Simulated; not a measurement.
# Li6Br3N: a trial structure relaxed, part 2 of 2

Where does Li6Br3N go from the start given, structure listed in a database for this formula (Cm, No. 8)?

DFT PBEsol, scalar-relativistic, plane waves, PAW. Earlier steps stand in the parts before.

## Step 4: Second relaxation

Input file input.yaml:

```yaml
crystal:
  lattice:
    - [4.3967803536, -4.4420444213, -0.007065928]
    - [4.3967803536, 4.4420444213, -0.007065928]
    - [-4.3905079976, 0.0, 4.4016409199]
  atoms:
    - { symbol: Li, position: [0.2940566776, 0.2940566776, 0.434871314] }
    - { symbol: Li, position: [0.2275036745, 0.8011698528, 0.0286457699] }
    - { symbol: Li, position: [0.1407754651, 0.1407754651, 0.875511618] }
    - { symbol: Li, position: [0.8873716944, 0.8873716944, 0.1811260545] }
    - { symbol: Li, position: [0.7346143151, 0.7346143151, 0.6223399344] }
    - { symbol: Li, position: [0.8011698528, 0.2275036745, 0.0286457699] }
    - { symbol: Br, position: [0.2640632959, 0.7642718048, 0.5280888635] }
    - { symbol: Br, position: [0.5141229342, 0.5141229342, 0.0285016664] }
    - { symbol: Br, position: [0.7642718048, 0.2640632959, 0.5280888635] }
    - { symbol: "N", position: [0.0142502857, 0.0142502857, 0.0285811458] }
basis:
  ecutwfc: 420
kpoints:
  mp_grid: { grid: [6, 6, 6] }
hamiltonian:
  xc: pbesol
scf:
  occupations: { method: gaussian, width: 0.02 }
output:
  forces: true
  stress: true
  eigenvalues: true
relax:
  adjacent_minimum: "off"
  f_tol: 0.01
  max_steps: 80
  cell: { stress_tol: 0.05 }
```

The run is started by

```sh
$ dft run input.yaml --threads 1 --pin off --max-ram 2560MiB --backend cpu --events-out ev --progress --plain --runs-dir out
```

Output, cut to the lines that bear on the results:

```text
Warning: RAYON_NUM_THREADS=1 ignored (pool sized by the plan → 1); use --threads N
[...]
Pseudopotentials: kind: paw
Pseudopotential: Li, paw, valence charge 3, recommended cutoff 420 eV (normal), Li.paw
Pseudopotential: Br, paw, valence charge 7, recommended cutoff 420 eV (normal), Br.paw
Pseudopotential: N, paw, valence charge 5, recommended cutoff 420 eV (normal), N.paw
Functional definition: PBEsol
[...]
Crystal: 10 atoms, lattice volume = 171.659 Å³
Basis set: ecut = 420 eV, 3395 PW (Γ), exchange–correlation on 90×90×90 points (8 copies of the dense FFT grid, shifted against one another)
Bands: 32, of which v1, the nominal top of the filled ones, is band 22 counted from 1 (21 counted from 0)
Symmetry: 2 space group operations
Space group: Cm (ITA 8), of the structure as read, at distance tolerance 5.6e-5 Å
k-points: 68 of 216 (time reversal used)
[...]
  cell:  # Å, volume = 171.6586 Å³
    - [4.3967803536, -4.4420444213, -0.007065928]
    - [4.3967803536, 4.4420444213, -0.007065928]
    - [-4.3905079976, 0.0, 4.4016409199]
  atoms:
    - { symbol: Li, position: [0.2940566775999999, 0.2940566775999999, 0.43487131399999995] }
    - { symbol: Li, position: [0.2275036745, 0.8011698527999999, 0.028645769899999993] }
    - { symbol: Li, position: [0.14077546509999989, 0.14077546509999989, 0.8755116179999999] }
    - { symbol: Li, position: [0.8873716944000001, 0.8873716944000001, 0.1811260545] }
    - { symbol: Li, position: [0.7346143151, 0.7346143151, 0.6223399343999999] }
    - { symbol: Li, position: [0.8011698527999999, 0.2275036745, 0.028645769899999993] }
    - { symbol: Br, position: [0.2640632959, 0.7642718047999999, 0.5280888634999998] }
    - { symbol: Br, position: [0.5141229342, 0.5141229342, 0.0285016664] }
    - { symbol: Br, position: [0.7642718047999999, 0.2640632959, 0.5280888634999998] }
    - { symbol: N, position: [0.014250285699999999, 0.014250285699999999, 0.028581145799999996] }
```

Wall time 75 s (1 thread of Arm Neoverse V2, shared host); peak memory 0.58 GiB.

The steps of the relaxation:

| step | E - E(step 1) (eV/cell) | largest force component (eV/Å) | pressure (GPa) | volume (Å³) |
| --- | --- | --- | --- | --- |
| 1 | 0.0000 | 0.0067 | -0.02 | 171.66 |
| 2 | 0.0000 | 0.0067 | -0.02 | 171.66 |

Step 1 is the start. Step 2 repeats the geometry before it on a plane-wave basis chosen anew for that cell, so its energy need not be comparable with the rows above.

Lengths and angles in the start's conventional setting:

|  | before | after | change |
| --- | --- | --- | --- |
| a (Å) | 6.216 | 6.216 | 0.0 % |
| b (Å) | 6.217 | 6.217 | 0.0 % |
| c (Å) | 8.884 | 8.884 | 0.0 % |
| volume (Å³/atom) | 17.17 | 17.17 | 0.0 % |
| shortest distance (Å) | 1.894 | 1.894 | 0.0 % |
| space group (0.01 Å) | I4/m | I4/m | same |

## Step 5: Variant: ecutwfc 18.4 Ry

Changes to input.yaml since step 4:

```diff
@@ -17,3 +17,3 @@
 basis:
-  ecutwfc: 420
+  ecutwfc: "18.4 Ry"
 kpoints:
@@ -26,8 +26,3 @@
   forces: true
+  eigenvalues: true
   stress: true
-  eigenvalues: true
-relax:
-  adjacent_minimum: "off"
-  f_tol: 0.01
-  max_steps: 80
-  cell: { stress_tol: 0.05 }
```

The run is started by

```sh
$ dft run input.yaml --threads 1 --pin off --max-ram 2560MiB --backend cpu --events-out ev --progress --plain --runs-dir out
```

Output, cut to the lines that bear on the results:

```text
Warning: basis.ecutwfc = 250.34475346308957 eV is below the records' recommended 420 eV, and the density's cutoff is lower with it unless basis.ecutrho_ratio is high enough to keep the records' density cutoff: compare with a run at a higher cutoff
Warning: RAYON_NUM_THREADS=1 ignored (pool sized by the plan → 1); use --threads N
[...]
[... 5 set-up lines as earlier in the session ...]
[...]
Crystal: 10 atoms, lattice volume = 171.659 Å³
Basis set: ecut = 250.34475346308957 eV, 1487 PW (Γ), exchange–correlation on 72×72×72 points (8 copies of the dense FFT grid, shifted against one another)
Bands: 32, of which v1, the nominal top of the filled ones, is band 22 counted from 1 (21 counted from 0)
[... 1 set-up line as earlier in the session ...]
[...]
SCF iter   6: F=-9815.086016 eV  HF=-9815.086016 eV  |F-HF|=2.48e-8  |Δ(HF+E_count)|=   6.42e-7  Δρ=6.03e-6  dr2=8.33e-8  ethr=2.27e-10  ⟨swp⟩=8.4  Hψ=10380  notcnv=0
[...]
SCF converged after 6 iterations
Free energy (F): -9815.086016 eV
[...]
E sigma→0 (E₀):  -9815.086016 eV
Fermi energy:    4.528167 eV
[...]
--- Forces (eV/Å), atoms counted from 1 ---
  atom   1  Li    -0.01277606     0.00000000    -0.03207423
  atom   2  Li    -0.00091580     0.04049941     0.00122430
  atom   3  Li    -0.02965310    -0.00000000     0.00702161
  atom   4  Li     0.03312108     0.00000000    -0.00476216
  atom   5  Li     0.00997399     0.00000000     0.02774153
  atom   6  Li    -0.00091580    -0.04049941     0.00122430
  atom   7  Br    -0.00224740    -0.00325347     0.00211611
  atom   8  Br     0.00291354     0.00000000    -0.00179246
[...]
--- Stress (GPa, compression-positive) ---
       -0.189166      -0.000000      -0.003429
       -0.000000      -0.182914       0.000000
       -0.003428       0.000000      -0.172428
  P = ⅓ Tr σ = -0.1815 GPa (-1.815 kbar)
--- Band table (eV; the first three rows and the last of 68) ---
[...]
```

Run time: 16 s. Hardware: 1 thread of Arm Neoverse V2, shared host; peak memory 0.39 GiB.

| run | ending | energy change | pressure (GPa) | gap (eV) | force (eV/Å) | cycles | time |
| --- | --- | --- | --- | --- | --- | --- | --- |
| step 4 | converged | 0 | 0.0 | 2.24 | 0.01 | - | 75 s |
| variant | converged | +168.8 meV/atom | -0.2 | 2.27 | 0.04 | 6 | 16 s |

Changing the cutoff moves the energy by +168.8 meV/atom, and the gap on the mesh goes from 2.24 to 2.27 eV and the largest force goes from 0.01 to 0.04 eV/Å. The lower cutoff gives the higher energy: the smaller basis describes the state less well. The log warns that the cutoff is under what these potentials recommend, so the shift is basis error. These settings are too coarse to quote as the system's properties.

## Step 6: Results

This closing draws on all 2 parts. Changes of volume or cell count from the first structure of part 1.

Formation energies count from the elements, computed with the same settings in runs not shown here.

```
                          quantity                                                                      value
               cell (conventional)  a = 6.216 Å, b = 6.216 Å, c = 8.884 Å, α = 90.00°, β = 90.00°, γ = 90.00°
                       space group                                                              I4/m (No. 87)
                            volume                                                              17.17 Å³/atom
                   gap on the mesh                                                                    2.24 eV
formation energy from the elements                                                             -1.090 eV/atom
```

The structure ended in another space group than at the start: Cm to I4/m. With -1.09 eV/atom it lies under the elements, which doesn't yet make it stable against other compounds of them.

The gaps are Kohn-Sham values of a semilocal functional, not quasiparticle or optical gaps. Such gaps usually fall short of the measured ones.
